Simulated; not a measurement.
# Al4NiPt3: from a guess to a relaxed structure, part 2 of 2

Where does this trial cell of Al4NiPt3 go when cell and atoms are let free?

DFT PBE, scalar-relativistic, plane waves, PAW.

### 4 Full relaxation

The end of the coarse run is made exact in the group found at a tolerance of 0.06 Å and reduced to its primitive cell. The moments had died out, so spin is switched off.

Input file input.yaml:

```yaml
crystal:
  lattice:
    - [4.284902338, 0.0, 0.0]
    - [0.0, 4.284902338, 0.0]
    - [0.0, 0.0, 6.1566874813]
  atoms:
    - { symbol: Al, position: [0.5, 0.0, 0.2597074306] }
    - { symbol: Al, position: [0.0, 0.5, 0.2597074306] }
    - { symbol: Al, position: [0.5, 0.0, 0.7402925694] }
    - { symbol: Al, position: [0.0, 0.5, 0.7402925694] }
    - { symbol: Ni, position: [0.0, 0.0, 0.5] }
    - { symbol: Pt, position: [0.0, 0.0, 0.0] }
    - { symbol: Pt, position: [0.5, 0.5, 0.0] }
    - { symbol: Pt, position: [0.5, 0.5, 0.5] }
basis:
  ecutwfc: 420
kpoints:
  mp_grid: { grid: [10, 10, 6] }
hamiltonian:
  xc: pbe
scf:
  occupations: { method: gaussian, width: 0.1 }
output:
  forces: true
  stress: true
  eigenvalues: true
relax:
  adjacent_minimum: "off"
  f_tol: 0.01
  max_steps: 80
  cell: { stress_tol: 0.05 }
```

Run with:

```sh
> dft run input.yaml --threads 1 --pin off --max-ram 2560MiB --backend cpu --events-out ev --progress --plain --runs-dir out
```

The program printed:

```text
Warning: RAYON_NUM_THREADS=1 ignored (pool sized by the plan → 1); use --threads N
Engine: dft, x86_64-unknown-linux-gnu
Pseudopotentials: kind: paw
Pseudopotential: Al, paw, valence charge 3, recommended cutoff 420 eV (normal), Al.paw
Pseudopotential: Ni, paw, valence charge 18, recommended cutoff 420 eV (normal), Ni.paw
Pseudopotential: Pt, paw, valence charge 18, recommended cutoff 420 eV (normal), Pt.paw
Functional definition: PBE
  parameter kappa = 0.804
  parameter beta = 0.06672455060314922
  exchange = pbe_x(kappa = kappa, mu = beta*pi^2/3)
  correlation = pbe_c(beta = beta)
Crystal: 8 atoms, lattice volume = 113.039 Å³
Basis set: ecut = 420 eV, 2197 PW (Γ), exchange–correlation on 60×60×90 points (8 copies of the dense FFT grid, shifted against one another)
Bands: 51, of which v1, the nominal top of the filled ones, is band 42 counted from 1 (41 counted from 0)
Symmetry: 16 space group operations
Space group: P4/mmm (ITA 123), of the structure as read, at distance tolerance 4.8e-5 Å
k-points: 84 of 600
Non-local potential: Al, projectors of the file, l = 0: 2, l = 1: 2, l = 2: 1
Non-local potential: Ni, projectors of the file, l = 0: 3, l = 1: 2, l = 2: 3, l = 3: 1
Non-local potential: Pt, projectors of the file, l = 0: 3, l = 1: 2, l = 2: 2, l = 3: 1
PAW form: soft (Blöchl's): semilocal exchange-correlation on the pseudo side does not see the compensation charge
PAW one-centre angular grid: Al, 110 points (default); XC on 64 Gauss nodes
PAW one-centre angular grid: Ni, 590 points (default); XC on 64 Gauss nodes
PAW one-centre angular grid: Pt, 590 points (default); XC on 64 Gauss nodes
Initial density: superposition of atomic densities (neutral atoms: chi_scale 0, normalization atom), corrected by the library's trained network
Initial wavefunctions: pseudopotential atomic-orbital guess
Functional: x = pbe(κ = 0.804, μ = 0.2195149727645171), c = pbe(β = 0.06672455060314922)
SCF iter   1: F=—  HF=-45565.610888 eV  |F-HF|=—  |Δ(HF+E_count)|=         —  Δρ=3.93e-3  dr2=1.64e-2  ethr=1.77e-3  ⟨swp⟩=7.5  Hψ=17199  notcnv=0  defer=37
preconditioner: auto → Kerker (q_TF=auto, 2.597 Å⁻¹)  [metal: Δε(μ)=0.004 eV  Ē_g=7.479 eV  σ=0.100 eV  W_gap=0.02  n_scr=36 (ndim 8)  ℏωp=25.2 eV  f_vac=0.000  D(μ)=3.06/eV (n_scr^D=20)]
SCF iter   2: F=—  HF=-45565.610594 eV  |F-HF|=—  |Δ(HF+E_count)|=   2.94e-4  Δρ=1.23e-3  dr2=2.23e-3  ethr=1.95e-5  ⟨swp⟩=2.0  Hψ=6182  notcnv=0  defer=40
SCF iter   3: F=—  HF=-45565.610604 eV  |F-HF|=—  |Δ(HF+E_count)|=   9.12e-6  Δρ=6.07e-4  dr2=5.65e-4  ethr=2.65e-6  ⟨swp⟩=1.6  Hψ=4915  notcnv=0  defer=40
SCF iter   4: F=—  HF=-45565.610557 eV  |F-HF|=—  |Δ(HF+E_count)|=   4.66e-5  Δρ=1.31e-4  dr2=3.45e-5  ethr=6.72e-7  ⟨swp⟩=1.8  Hψ=4577  notcnv=0  defer=40
SCF iter   5: F=—  HF=-45565.610771 eV  |F-HF|=—  |Δ(HF+E_count)|=   2.14e-4  Δρ=3.96e-5  dr2=2.56e-6  ethr=4.11e-8  ⟨swp⟩=2.2  Hψ=6165  notcnv=0  defer=40
SCF iter   6: F=—  HF=-45565.610771 eV  |F-HF|=—  |Δ(HF+E_count)|=   5.46e-7  Δρ=9.83e-6  dr2=2.56e-7  ethr=3.04e-9  ⟨swp⟩=2.4  Hψ=6403  notcnv=0  defer=40
SCF iter   7: F=-45565.610771 eV  HF=-45565.610771 eV  |F-HF|=5.79e-8  |Δ(HF+E_count)|=   4.25e-8  Δρ=6.17e-6  dr2=5.45e-8  ethr=1.19e-10  ⟨swp⟩=9.0  Hψ=17899  notcnv=0
SCF 1 converged in 7 iterations: F = -45565.610771 eV  dr2 = 5.45e-8
relax step   1: F+E_penalty+E_count = -45565.61077062 eV  Δ(F+E_penalty+E_count) = +0.000e0 eV  max|allowed force component| = 7.847e-2 eV/Å  Δτ_max = 0.0000 Å  P = +0.218 GPa  Ω = 113.039 Å³  (7 SCF iters, dr2 threshold 1.00e-7 eV, accepted)
Crystal: 8 atoms, lattice volume = 113.159 Å³
Initial density: handed on by an earlier stage of this run
Initial wavefunctions: those handed on with the density
iter 1 solved again at ethr=2.86e-6 eV; its pass at ethr=3.10e-3 eV (dr2=2.40e-3 eV) is discarded
SCF iter   1: F=—  HF=-45565.611909 eV  |F-HF|=—  |Δ(HF+E_count)|=         —  Δρ=1.00e-3  dr2=2.44e-3  ethr=2.86e-6  ⟨swp⟩=1.7  Hψ=15390  notcnv=0
preconditioner: auto → Kerker (q_TF=auto, 2.596 Å⁻¹)  [metal: Δε(μ)=0.006 eV  Ē_g=7.469 eV  σ=0.100 eV  W_gap=0.04  n_scr=36 (ndim 8)  ℏωp=25.2 eV  f_vac=0.000  D(μ)=3.12/eV (n_scr^D=20)]
SCF iter   2: F=—  HF=-45565.611781 eV  |F-HF|=—  |Δ(HF+E_count)|=   1.28e-4  Δρ=4.66e-4  dr2=9.12e-4  ethr=2.86e-6  ⟨swp⟩=1.0  Hψ=4284  notcnv=0
SCF iter   3: F=—  HF=-45565.611671 eV  |F-HF|=—  |Δ(HF+E_count)|=   1.10e-4  Δρ=1.76e-4  dr2=9.91e-5  ethr=1.09e-6  ⟨swp⟩=1.1  Hψ=4297  notcnv=0
SCF iter   4: F=—  HF=-45565.611870 eV  |F-HF|=—  |Δ(HF+E_count)|=   1.99e-4  Δρ=8.51e-5  dr2=7.19e-6  ethr=1.18e-7  ⟨swp⟩=1.7  Hψ=4441  notcnv=0
iter 5 did not close the SCF: its close was put off for the readings that it lacked (scf_convergence_deferred on its scf_iter line)
SCF iter   5: F=-45565.611869 eV  HF=-45565.611869 eV  |F-HF|=1.73e-7  |Δ(HF+E_count)|=   9.77e-7  Δρ=9.28e-6  dr2=2.37e-7  ethr=8.56e-9  ⟨swp⟩=2.0  Hψ=5049  notcnv=0
SCF iter   6: F=-45565.611869 eV  HF=-45565.611869 eV  |F-HF|=1.11e-8  |Δ(HF+E_count)|=   1.39e-8  Δρ=2.74e-6  dr2=1.44e-8  ethr=2.82e-10  ⟨swp⟩=3.4  Hψ=15298  notcnv=0
SCF 2 converged in 6 iterations: F = -45565.611869 eV  dr2 = 1.44e-8
relax step   2: F+E_penalty+E_count = -45565.61186922 eV  Δ(F+E_penalty+E_count) = -1.099e-3 eV  max|allowed force component| = 2.477e-3 eV/Å  Δτ_max = 0.0068 Å  P = +0.064 GPa  Ω = 113.159 Å³  energy of the carried Pulay correction = -4.952e-5 eV  (6 SCF iters, dr2 threshold 3.85e-7 eV, accepted)
Crystal: 8 atoms, lattice volume = 113.215 Å³
iter 1 solved again at ethr=5.66e-8 eV; its pass at ethr=3.10e-3 eV (dr2=4.75e-5 eV) is discarded
SCF iter   1: F=—  HF=-45565.611645 eV  |F-HF|=—  |Δ(HF+E_count)|=         —  Δρ=1.78e-4  dr2=4.97e-5  ethr=5.66e-8  ⟨swp⟩=2.1  Hψ=18828  notcnv=0
preconditioner: auto → Kerker (q_TF=auto, 2.596 Å⁻¹)  [metal: Δε(μ)=0.008 eV  Ē_g=7.464 eV  σ=0.100 eV  W_gap=0.04  n_scr=36 (ndim 8)  ℏωp=25.2 eV  f_vac=0.000  D(μ)=3.11/eV (n_scr^D=20)]
SCF iter   2: F=—  HF=-45565.611862 eV  |F-HF|=—  |Δ(HF+E_count)|=   2.17e-4  Δρ=6.51e-5  dr2=1.05e-5  ethr=5.66e-8  ⟨swp⟩=1.0  Hψ=4284  notcnv=0
SCF iter   3: F=—  HF=-45565.611855 eV  |F-HF|=—  |Δ(HF+E_count)|=   7.32e-6  Δρ=2.57e-5  dr2=1.39e-6  ethr=1.25e-8  ⟨swp⟩=1.0  Hψ=4284  notcnv=0
SCF iter   4: F=—  HF=-45565.611855 eV  |F-HF|=—  |Δ(HF+E_count)|=   1.26e-7  Δρ=9.30e-6  dr2=9.64e-8  ethr=1.66e-9  ⟨swp⟩=1.5  Hψ=4367  notcnv=0
iter 5 did not close the SCF: its close was put off for the readings that it lacked (scf_convergence_deferred on its scf_iter line)
SCF iter   5: F=-45565.611855 eV  HF=-45565.611855 eV  |F-HF|=1.03e-8  |Δ(HF+E_count)|=   2.20e-8  Δρ=2.45e-6  dr2=1.11e-8  ethr=1.15e-10  ⟨swp⟩=2.0  Hψ=7482  notcnv=0
SCF iter   6: F=-45565.611855 eV  HF=-45565.611855 eV  |F-HF|=1.32e-9  |Δ(HF+E_count)|=   1.77e-9  Δρ=8.24e-7  dr2=1.57e-9  ethr=1.33e-11  ⟨swp⟩=2.1  Hψ=13383  notcnv=0
SCF 3 converged in 6 iterations: F = -45565.611855 eV  dr2 = 1.57e-9
relax step   3: F+E_penalty+E_count = -45565.61185479 eV  Δ(F+E_penalty+E_count) = +1.443e-5 eV  max|allowed force component| = 6.641e-4 eV/Å  Δτ_max = 0.0002 Å  P = -0.025 GPa  Ω = 113.215 Å³  energy of the carried Pulay correction = -7.261e-5 eV  (6 SCF iters, dr2 threshold 1.35e-8 eV, accepted)
Initial wavefunctions: pseudopotential atomic-orbital guess (no wavefunctions were taken with the density)
iter 1 solved again at ethr=3.87e-7 eV; its pass at ethr=3.10e-3 eV (dr2=3.25e-4 eV) is discarded
SCF iter   1: F=—  HF=-45565.611706 eV  |F-HF|=—  |Δ(HF+E_count)|=         —  Δρ=5.23e-5  dr2=7.82e-8  ethr=3.87e-7  ⟨swp⟩=3.0  Hψ=26384  notcnv=0
eigensolver tolerance schedule: the retry pair's looser diagonalisation over-reported the residual by 4161.22 of it (diagonalisation noise at 1.08 of the residual, at the tolerance the schedule requests for it); recorded, not acted on — ethr = c·dr2/N_el stays at c = 1.0e-1
preconditioner: auto → Kerker (q_TF=auto, 2.596 Å⁻¹)  [metal: Δε(μ)=0.008 eV  Ē_g=7.464 eV  σ=0.100 eV  W_gap=0.05  n_scr=36 (ndim 8)  ℏωp=25.2 eV  f_vac=0.000  D(μ)=3.10/eV (n_scr^D=20)]
SCF iter   2: F=—  HF=-45565.611927 eV  |F-HF|=—  |Δ(HF+E_count)|=   2.21e-4  Δρ=2.65e-5  dr2=1.94e-8  ethr=9.31e-11  ⟨swp⟩=2.7  Hψ=8567  notcnv=0
SCF iter   3: F=—  HF=-45565.611928 eV  |F-HF|=—  |Δ(HF+E_count)|=   1.65e-6  Δρ=5.45e-6  dr2=1.16e-9  ethr=2.31e-11  ⟨swp⟩=1.0  Hψ=4284  notcnv=0
iter 4 did not close the SCF: its close was put off for the readings that it lacked (scf_convergence_deferred on its scf_iter line)
SCF iter   4: F=-45565.611928 eV  HF=-45565.611928 eV  |F-HF|=5.82e-11  |Δ(HF+E_count)|=   7.18e-8  Δρ=1.83e-7  dr2=7.55e-11  ethr=1.38e-12  ⟨swp⟩=2.0  Hψ=4743  notcnv=0
iter 5 did not close the SCF: its close was put off for the readings that it lacked (scf_convergence_deferred on its scf_iter line)
SCF iter   5: F=-45565.611928 eV  HF=-45565.611928 eV  |F-HF|=5.82e-11  |Δ(HF+E_count)|=  1.46e-11  Δρ=1.78e-7  dr2=5.27e-11  ethr=1.00e-12  ⟨swp⟩=1.0  Hψ=4284  notcnv=0
iter 6 did not close the SCF: its close was put off for the readings that it lacked (scf_convergence_deferred on its scf_iter line)
SCF iter   6: F=-45565.611928 eV  HF=-45565.611928 eV  |F-HF|=1.46e-11  |Δ(HF+E_count)|=    0.00e0  Δρ=2.97e-8  dr2=3.26e-12  ethr=1.00e-12  ⟨swp⟩=1.0  Hψ=4284  notcnv=0
iter 7 did not close the SCF: its close was put off for the readings that it lacked (scf_convergence_deferred on its scf_iter line)
SCF iter   7: F=-45565.611928 eV  HF=-45565.611928 eV  |F-HF|=1.46e-11  |Δ(HF+E_count)|=  2.18e-11  Δρ=9.84e-9  dr2=1.88e-13  ethr=1.00e-12  ⟨swp⟩=1.0  Hψ=4284  notcnv=0
SCF iter   8: F=-45565.611928 eV  HF=-45565.611928 eV  |F-HF|=1.46e-11  |Δ(HF+E_count)|=  2.18e-11  Δρ=1.94e-9  dr2=5.12e-15  ethr=1.00e-12  ⟨swp⟩=2.3  Hψ=10289  notcnv=0
SCF 4 converged in 8 iterations: F = -45565.611928 eV  dr2 = 5.12e-15
relax step   4: F+E_penalty+E_count = -45565.61192830 eV  Δ(F+E_penalty+E_count) = -7.351e-5 eV  max|allowed force component| = 6.500e-4 eV/Å  Δτ_max = 0.0000 Å  P = -0.025 GPa  Ω = 113.215 Å³  stress off target by 3.00e-2 GPa  SCF on the basis re-selected at this cell (its energy is not comparable with the rows above)  (8 SCF iters)
basis re-selected at this cell: Δ(F+E_penalty+E_count) = -7.351e-5 eV, ΔP = +0.000 GPa vs the last step (what re-selecting the basis moved, of the pressure what is left beyond the Pulay correction that the steps carried, after the strain that the cell walked since its last selection, with what the two solves' SCF thresholds leave and, on support functions, any second-order correction that the steps lacked; it is no measure of the basis error at this ecutwfc). This SCF's stress stands 3.00e-2 GPa from its target on what of the cell is left free (relax.cell.stress_tol is 5.00e-2 GPa) and its largest allowed force component is 6.50e-4 eV/Å (relax.f_tol is 1.00e-2 eV/Å): within both
SCF converged after 8 iterations
Free energy (F): -45565.611928 eV
Harris-Foulkes:  -45565.611928 eV  (|F-HF|=1.46e-11)
Internal energy: -45565.596409 eV  (E = F + TS)
E sigma→0 (E₀):  -45565.604168 eV
Entropy (-TS):   -0.015520 eV (-1.940 meV/atom)
Fermi energy:    16.235462 eV
--- Per-component energies (eV) ---
  E_band       = -992.963262
  E_kinetic    = 2304.146604
  E_local      = -10981.830905  (includes V_loc(G=0)·N_el)
  E_nonlocal   = 1276.033101
  E_hartree    = 4485.105374
  E_xc         = -1036.101322
  E_vxc        = -1143.176940  (∫ρ·V_xc dr)
  E_paw        = -31867.493615  (= ΣΔE_a)
  E_vpaw       = -1418.346974  (= ΣTr[D̂ρ^β])
  E_aug_tail   = 0.001110  (compensation charges beyond the density's cutoff)
  E_ewald      = -9745.456754
  E_smearing   = -0.015520  (= −TS)
  E_closure    = 0.000000  (closes the sum)
  Σ components = -45565.611928   (vs F -45565.611928, Δ=0.00e0)
--- Forces (eV/Å), atoms counted from 1 ---
  atom   1  Al     0.00000000     0.00000000    -0.00065003
  atom   2  Al     0.00000000     0.00000000    -0.00065003
  atom   3  Al    -0.00000000     0.00000000     0.00065003
  atom   4  Al    -0.00000000     0.00000000     0.00065003
  atom   5  Ni     0.00000000     0.00000000     0.00000000
  atom   6  Pt     0.00000000     0.00000000     0.00000000
  atom   7  Pt     0.00000000    -0.00000000    -0.00000000
  atom   8  Pt    -0.00000000    -0.00000000    -0.00000000
  max |Σ_I F_I| component: 6.67e-28 eV/Å
--- Stress (GPa, compression-positive) ---
       -0.029991       0.000000      -0.000000
        0.000000      -0.029991      -0.000000
       -0.000000      -0.000000      -0.015512
  P = ⅓ Tr σ = -0.0252 GPa (-0.252 kbar)
--- Band table (eV; the first three rows and the last of 84) ---
  k-point 0: bands = ["-86.8428", "-82.8563", "-82.7076", "-82.6377", "-47.2648", "-47.2648", "-47.2602", "-37.1126", "-37.1126", "-37.1071", "-36.9772", "-36.9772", "-36.9611", "-36.8943", "-36.8782", "-36.8782", "4.7502", "8.3062", "8.8736", "9.1198", "10.0476", "10.0476", "10.2238", "10.5379", "10.7258", "11.7548", "11.9290", "12.2345", "12.2345", "13.0199", "13.0199", "13.2166", "13.2166", "13.8243", "14.4308", "14.4308", "14.5600", "15.0065", "15.0181", "15.1927", "15.3412", "17.3525", "17.5412", "18.0187", "18.0512", "18.0512", "19.3362", "20.0713", "20.5569", "20.5569", "21.6521"]
  k-point 1: bands = ["-86.8429", "-82.8563", "-82.7076", "-82.6377", "-47.2648", "-47.2648", "-47.2602", "-37.1126", "-37.1126", "-37.1053", "-36.9772", "-36.9772", "-36.9611", "-36.8961", "-36.8783", "-36.8783", "4.8748", "7.5832", "8.9231", "9.7877", "10.1255", "10.1255", "10.1402", "10.6462", "10.7385", "11.8627", "11.9093", "11.9247", "11.9247", "12.8348", "12.8348", "13.7597", "13.7597", "13.8256", "14.4421", "14.4421", "14.5562", "14.6463", "15.0188", "15.1918", "15.3947", "17.5237", "17.5324", "17.6495", "17.6495", "17.9409", "19.2983", "19.3231", "20.7320", "20.7320", "22.1115"]
  k-point 2: bands = ["-86.8428", "-82.8563", "-82.7076", "-82.6377", "-47.2648", "-47.2648", "-47.2602", "-37.1126", "-37.1126", "-37.1015", "-36.9772", "-36.9772", "-36.9613", "-36.8998", "-36.8783", "-36.8783", "5.2407", "6.6560", "9.0455", "9.9517", "10.3438", "10.3438", "10.4514", "10.7651", "10.9153", "11.3865", "11.3865", "11.8688", "12.1370", "12.8333", "12.8333", "13.8282", "13.9302", "14.0665", "14.0665", "14.5491", "14.8966", "14.8966", "15.0204", "15.1901", "15.6833", "16.7871", "16.7871", "17.4208", "17.8505", "17.9607", "18.0025", "19.1720", "21.2845", "21.2845", "22.0541"]
  k-point 83: bands = ["-86.8428", "-82.8563", "-82.7075", "-82.6378", "-47.2649", "-47.2649", "-47.2602", "-37.1134", "-37.1134", "-37.0993", "-36.9855", "-36.9855", "-36.9599", "-36.9028", "-36.8716", "-36.8716", "8.8264", "8.8264", "9.2193", "9.2765", "9.3614", "9.3614", "9.7159", "9.7441", "11.6745", "11.7260", "12.1036", "12.1227", "12.4139", "12.4188", "12.4299", "12.4299", "12.6706", "12.6706", "13.1710", "13.1710", "13.3533", "14.2596", "14.3736", "14.3736", "15.4095", "15.4988", "15.5283", "15.5310", "20.2466", "20.2580", "20.2641", "20.4941", "20.6545", "20.6545", "21.3858"]
--- Relaxed structure (3 steps of the walk, 3 accepted, 1 SCFs on fresh bases) ---
  F+E_penalty+E_count = -45565.61192830 eV   max|allowed force component| = 6.500e-4 eV/Å   (the final SCF, on the basis selected at the relaxed cell)
  cell:  # Å, volume = 113.2149 Å³
    - [4.286515060766644, 0.0, 0.0]
    - [0.0, 4.286515060766644, 0.0]
    - [0.0, 0.0, 6.161619325495761]
  atoms:
    - { symbol: Al, position: [0.49999999999999994, -6.961224970657789e-37, 0.258633154556629] }
    - { symbol: Al, position: [6.660829252712163e-36, 0.49999999999999994, 0.258633154556629] }
    - { symbol: Al, position: [0.49999999999999994, -6.961224970657789e-37, 0.7413668454433711] }
    - { symbol: Al, position: [1.042469158167472e-36, 0.49999999999999994, 0.7413668454433711] }
    - { symbol: Ni, position: [1.0863625964061023e-36, 6.1725147523074e-39, 0.5] }
    - { symbol: Pt, position: [2.4470591818036444e-36, -4.8008448073501995e-39, 3.5220308835834313e-20] }
    - { symbol: Pt, position: [0.49999999999999994, 0.49999999999999994, 3.5220308835834313e-20] }
    - { symbol: Pt, position: [0.49999999999999994, 0.49999999999999994, 0.5] }
```

It took 4.5 min on 1 thread of Intel Xeon at 2.50GHz (Skylake/Cascade Lake), shared host; peak memory 0.66 GiB.

The steps of the relaxation:

| step | E - E(step 1) (eV/cell) | largest force component (eV/Å) | pressure (GPa) | volume (Å³) |
| --- | --- | --- | --- | --- |
| 1 | 0.0000 | 0.0785 | 0.22 | 113.04 |
| 2 | -0.0011 | 0.0025 | 0.06 | 113.16 |
| 3 | -0.0011 | 0.0007 | -0.03 | 113.21 |
| 4 | -0.0012 | 0.0006 | -0.03 | 113.21 |

Step 1 is the start. Step 4 repeats the geometry before it on a plane-wave basis chosen anew for that cell, so its energy need not be comparable with the rows above.

|  | before | after | change |
| --- | --- | --- | --- |
| a (Å) | 4.285 | 4.287 | 0.0 % |
| b (Å) | 4.285 | 4.287 | 0.0 % |
| c (Å) | 6.157 | 6.162 | +0.1 % |
| volume (Å³/atom) | 14.13 | 14.15 | +0.2 % |
| shortest distance (Å) | 2.604 | 2.609 | +0.2 % |
| space group (0.01 Å) | P4/mmm | P4/mmm | same |

Forces and stress were held to the start's 16 operations: a distortion of lower symmetry was not tested.

### 5 Summary of results

This closing draws on all 2 parts. Changes of volume or cell count from the first structure of part 1.

| quantity | value |
| --- | --- |
| symmetry at the end (tolerance 0.05 Å) | space group P4/mmm (No. 123) |
| conventional cell | a = 4.287 Å, b = 4.287 Å, c = 6.162 Å, α = 90.00°, β = 90.00°, γ = 90.00° |
| volume | 14.15 Å³/atom |
| energy over the elements | -0.85 eV/atom |
| gap on the mesh | none (metal) |

The space group P4/mmm (No. 123) is kept, and the volume per atom shrinks by 6.3 % from the first guess. A negative formation energy is needed for stability but isn't enough; other structures and compounds were not set against it here. No finished test with a distortion of lower symmetry is shown, so the end may be a saddle point. The runs treat Pt without spin-orbit coupling. A spin-polarised run here lost its starting moments, which speaks against magnetism, though one start doesn't rule it out. Other magnetic orders were not searched.
